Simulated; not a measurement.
# ZrB2: stress in a strained cell

Aim: deform ZrB2 (zz strain of -1 %) and compute stress, forces and field gradients with LAPW, PAW and all-electron datasets made for the crystal.

Program: an electronic-structure code. Level of theory: DFT LDA, scalar-relativistic. These are calculated values, not measurements.

## 1. The starting structure

It takes space group P6/mmm (No. 191, hexagonal). Conventional cell: a = 3.165 Å, b = 3.165 Å, c = 3.520 Å, α = 90.00°, β = 90.00°, γ = 120.00°. Around Zr (site symmetry 6/mmm) lie 12 B at 2.54 Å. B (site symmetry -6m2) has 3 B at 1.83 Å and 6 Zr at 2.54 Å in its first shell of neighbours.

As a file:

```
CELL_PARAMETERS angstrom
3.16500 0.00000 0.00000
-1.58250 2.74097 0.00000
0.00000 0.00000 3.52000
ATOMIC_POSITIONS crystal
Zr 0.00000 0.00000 0.00000
B 0.33333 0.66667 0.50000
B 0.66667 0.33333 0.50000
```

Atoms are numbered in the order of the input: Zr1, B2, B3.

## 2. The deformed structure

Space group P6/mmm before, P6/mmm after.

## 3. All-electron LAPW

The input, input.yaml:

```yaml
crystal:
  lattice:
    - [3.1649998255, 0.0, 0.0]
    - [-1.5824999128, 2.7409702519, 0.0]
    - [0.0, 0.0, 3.4848]
  atoms:
    - { symbol: Zr, position: [0.0, 0.0, 0.0] }
    - { symbol: B, position: [0.3333333333, 0.6666666667, 0.5] }
    - { symbol: B, position: [0.6666666667, 0.3333333333, 0.5] }
kpoints:
  mp_grid: { grid: [13, 13, 10] }
  band_path:
    path:
      - [0.0, 0.0, 0.0]
      - [0.5, 0.0, 0.0]
      - [0.3333333333, 0.3333333333, 0.0]
      - [0.0, 0.0, 0.0]
      - [0.0, 0.0, 0.5]
      - [0.5, 0.0, 0.5]
      - [0.3333333333, 0.3333333333, 0.5]
      - [0.0, 0.0, 0.5]
      - [0.5, 0.0, 0.5]
    npoints: 5
scf:
  occupations: { method: fermi_dirac, width: 0.03 }
hamiltonian:
  xc: lda
  pseudopotentials: { kind: all_electron, lapw: { basis_error: 0.001 } }
output:
  forces: true
  stress: true
  eigenvalues: true
```

Started as:

```console
$ dft run input.yaml --threads 1 --pin off --max-ram 4096MiB --backend cpu --events-out ev --progress --plain --runs-dir out
```

The program printed (excerpt; [...] marks lines left out):

```text
LAPW: plane waves up to 8.661 Å⁻¹, error target 1.0e-3 eV per atom; small_component_spin mean_spin; B in spheres of 0.914 Å, 5 of its electrons in bands, Dirac shells []; Zr in spheres of 1.235 Å, 30 of its electrons in bands, Dirac shells []
[...]
Pseudopotentials: kind: all_electron
Pseudopotential: Zr, LAPW, valence charge 30, Koelling and Harmon's equation, gaussian nucleus
Pseudopotential: B, LAPW, valence charge 5, Koelling and Harmon's equation, gaussian nucleus
Functional definition: SPW92
[...]
Crystal: 3 atoms, lattice volume = 30.231 Å³
Basis set: ecut = 285.7988420038406 eV, 339 PW (Γ), exchange–correlation at level 2
Bands: 24, of which v1, the nominal top of the filled ones, is band 20 counted from 1 (19 counted from 0)
Symmetry: 24 space group operations
Space group: P6/mmm (ITA 191), of the structure as read, at distance tolerance 3.1e-5 Å
k-points: 126 of 1690
[...]
SCF iter   1: F=—  HF=-99165.493194 eV  |F-HF|=—  |Δ(HF+E_count)|=         —  Δρ=7.46e-2  dr2=3.31e0  ethr=8.26e-3  ⟨swp⟩=2.0  Hψ=19843  notcnv=0
[...]
SCF iter   7: F=-99164.290493 eV  HF=-99164.290493 eV  |F-HF|=6.72e-9  |Δ(HF+E_count)|=   1.05e-7  Δρ=4.11e-6  dr2=5.21e-9  ethr=7.81e-10  ⟨swp⟩=2.8  Hψ=8672  notcnv=0
[...]
NSCF: frozen V_eff on 41 k-points
SCF converged after 7 iterations
Free energy (F): -99164.290493 eV
[...]
E sigma→0 (E₀):  -99164.289824 eV
Entropy (-TS):   -0.001338 eV (-0.446 meV/atom)
Fermi energy:    17.447344 eV
[...]
--- Forces (eV/Å), atoms counted from 1 ---
  atom   1  Zr     0.00000000     0.00000000     0.00000000
  atom   2  B     -0.00000000    -0.00000000     0.00000000
  atom   3  B      0.00000000     0.00000000    -0.00000000
[...]
--- Stress (GPa, compression-positive) ---
       -6.500129      -0.000000       0.000000
        0.000000      -6.500129      -0.000000
        0.000000      -0.000000      -1.966151
  P = ⅓ Tr σ = -4.9888 GPa (-49.888 kbar)
--- Band table (eV; the first three rows and the last of 126) ---
  k-point 0: bands = ["-379.6538", "-293.2583", "-293.2424", "-293.2424", "-153.7578", "-153.7474", "-151.0683", "-151.0655", "-151.0655", "-151.0528", "-151.0528", "-31.0936", "-9.3380", "-8.7787", "-8.7787", "4.6821", "14.5767", "14.5767", "14.7221", "15.1234", "20.7654", "20.7654", [...]
[...]
```

Wall time 22 s (1 thread of Arm Neoverse V2, shared host); peak memory 0.42 GiB.

This run gives: pressure -4.99 GPa; no gap.

## 4. PAW on the default files

The input, input.yaml:

```yaml
crystal:
  lattice:
    - [3.1649998255, 0.0, 0.0]
    - [-1.5824999128, 2.7409702519, 0.0]
    - [0.0, 0.0, 3.4848]
  atoms:
    - { symbol: Zr, position: [0.0, 0.0, 0.0] }
    - { symbol: B, position: [0.3333333333, 0.6666666667, 0.5] }
    - { symbol: B, position: [0.6666666667, 0.3333333333, 0.5] }
kpoints:
  mp_grid: { grid: [13, 13, 10] }
scf:
  occupations: { method: fermi_dirac, width: 0.03 }
hamiltonian:
  xc: lda
  pseudopotentials: { kind: paw }
output:
  forces: true
  stress: true
  eigenvalues: true
  efg: { contact_densities: true }
```

Started as:

```console
$ dft run input.yaml --threads 1 --pin off --max-ram 4096MiB --backend cpu --events-out ev --progress --plain --runs-dir out
```

The program printed (excerpt; [...] marks lines left out):

```text
Zr: output.efg is read without spin–orbit coupling, which moves field gradients at and beside such atoms by some per cent and up to a factor of two; PAW files take it under magnetization.noncollinear and magnetization.spin_orbit
[...]
Pseudopotentials: kind: paw
Pseudopotential: Zr, paw, valence charge 12, recommended cutoff 420 eV (normal)
Pseudopotential: B, paw, valence charge 3, recommended cutoff 420 eV (normal)
[... 1 set-up line as earlier in the session ...]
[...]
Crystal: 3 atoms, lattice volume = 30.231 Å³
Basis set: ecut = 420 eV, 563 PW (Γ)
Bands: 13, of which v1, the nominal top of the filled ones, is band 9 counted from 1 (8 counted from 0)
[... 2 set-up lines as earlier in the session ...]
k-points: 126 of 1690
[...]
--- Stress (GPa, compression-positive) ---
       -6.476405       0.000000       0.000000
       -0.000000      -6.476405      -0.000000
        0.000000      -0.000000      -2.009696
  P = ⅓ Tr σ = -4.9875 GPa (-49.875 kbar)
--- PAW observables at the nuclei: V_zz in 10²¹ V/m², potentials from the cell's mean, atoms counted from 1 ---
  atom   1  Zr V_zz =    +4.566666   η = 0.0000   by run symmetry: allowed
            electrostatic potential = -5930.897562 V   contact ρ = 488369.601682 e/Å³
  atom   2  B  V_zz =    -0.001526   η = 0.0000   by run symmetry: allowed
            electrostatic potential = -333.143722 V   contact ρ = 475.401077 e/Å³
  atom   3  B  V_zz =    -0.001526   η = 0.0000   by run symmetry: allowed
            electrostatic potential = -333.143722 V   contact ρ = 475.401077 e/Å³
--- Band table (eV; the first three rows and the last of 126) ---
  k-point 0: bands = ["-32.6140", "-10.8573", "-10.2970", "-10.2970", "3.1679", "13.0652", "13.0652", "13.2085", "13.6110", "19.2495", "19.2495", "20.1341", "20.1341"]
[...]
```

Run time: 3.6 s. Hardware: 1 thread of Arm Neoverse V2, shared host; peak memory 0.36 GiB.

This run gives: pressure -4.99 GPa; no gap; Vzz Zr1 4.57 (η = 0.00), B2 0 (by symmetry or below 0.004) (10²¹ V/m²).

## 5. Datasets made for this crystal

input.yaml, as its differences from that of step 4:

```diff
@@ -15,3 +15,3 @@
   xc: lda
-  pseudopotentials: { kind: paw }
+  pseudopotentials: { kind: all_electron, datasets: crystal }
 output:
```

Started as:

```console
$ dft run input.yaml --threads 1 --pin off --max-ram 4096MiB --backend cpu --events-out ev --progress --plain --runs-dir out
```

The program printed (excerpt; [...] marks lines left out):

```text
[...]
Zr: output.efg is read without spin–orbit coupling, which moves field gradients at and beside such atoms by some per cent and up to a factor of two; PAW files take it under magnetization.noncollinear and magnetization.spin_orbit
[...]
[... 1 set-up line as earlier in the session ...]
Pseudopotential: Zr, paw, valence charge 12, recommended cutoff 320 eV (normal), Koelling and Harmon's equation, gaussian nucleus
Pseudopotential: B, paw, valence charge 3, recommended cutoff 320 eV (normal), Koelling and Harmon's equation, gaussian nucleus
[... 1 set-up line as earlier in the session ...]
[...]
Crystal: 3 atoms, lattice volume = 30.231 Å³
Basis set: ecut = 320 eV, 389 PW (Γ)
Bands: 13, of which v1, the nominal top of the filled ones, is band 9 counted from 1 (8 counted from 0)
[... 2 set-up lines as earlier in the session ...]
[...]
  atom   3  B     -0.00000000     0.00000000    -0.00000000
[...]
--- Stress (GPa, compression-positive) ---
       -6.500112       0.000000       0.000000
       -0.000000      -6.500112      -0.000000
        0.000000      -0.000000      -1.965088
  P = ⅓ Tr σ = -4.9884 GPa (-49.884 kbar)
--- PAW observables at the nuclei: V_zz in 10²¹ V/m², potentials from the cell's mean, atoms counted from 1 ---
  atom   1  Zr V_zz =    +4.608697   η = 0.0000   by run symmetry: allowed
            electrostatic potential = -5926.744115 V   contact ρ = 488426.475183 e/Å³
  atom   2  B  V_zz =    +0.026474   η = 0.0000   by run symmetry: allowed
            electrostatic potential = -331.178221 V   contact ρ = 475.431394 e/Å³
  atom   3  B  V_zz =    +0.026474   η = 0.0000   by run symmetry: allowed
            electrostatic potential = -331.178221 V   contact ρ = 475.431394 e/Å³
--- Band table (eV; the first three rows and the last of 126) ---
  k-point 0: bands = ["-31.0935", "-9.3378", "-8.7787", "-8.7787", "4.6822", "14.5766", "14.5766", "14.7221", "15.1233", "20.7654", "20.7654"]
[...]
```

Wall time 10 s (1 thread of Arm Neoverse V2, shared host); peak memory 0.48 GiB.

This run gives: pressure -4.99 GPa; no gap; Vzz Zr1 4.61 (η = 0.00), B2 0.03 (η = 0.00) (10²¹ V/m²).

## 6. Stress and forces compared

Stress (GPa, compression positive):

```csv
method,xx,yy,zz,yz,xz,xy
LAPW,-6.50,-6.50,-1.97,0.00,0.00,0.00
PAW,-6.48,-6.48,-2.01,0.00,0.00,0.00
crystal datasets,-6.50,-6.50,-1.97,0.00,0.00,0.00
```

```
          method  pressure (GPa)  Vzz Zr1 (10²¹ V/m²)  Vzz B2 (10²¹ V/m²)  SCF cycles, by the record's count
            LAPW           -4.99                    –                   –                                  7
             PAW           -4.99                 4.57                0.00                                  6
crystal datasets           -4.99                 4.61                0.03                                  8
```

## 7. What came out

| quantity | value |
| --- | --- |
| pressure | LAPW -4.99, PAW -4.99, crystal datasets -4.99 GPa |
| largest shear or deviatoric stress (LAPW) | 3.02 GPa |

In words: The largest part of the stress beyond the pressure is 3.02 GPa in size, in the zz component; the atoms are carried along and not relaxed. No run of the undeformed cell stands beside it, so pressure and stress hold what the given cell had before the change, as far as its symmetry allows. PAW: stress within 0.05 GPa of LAPW. Crystal datasets: stress within 0.01 GPa of LAPW.
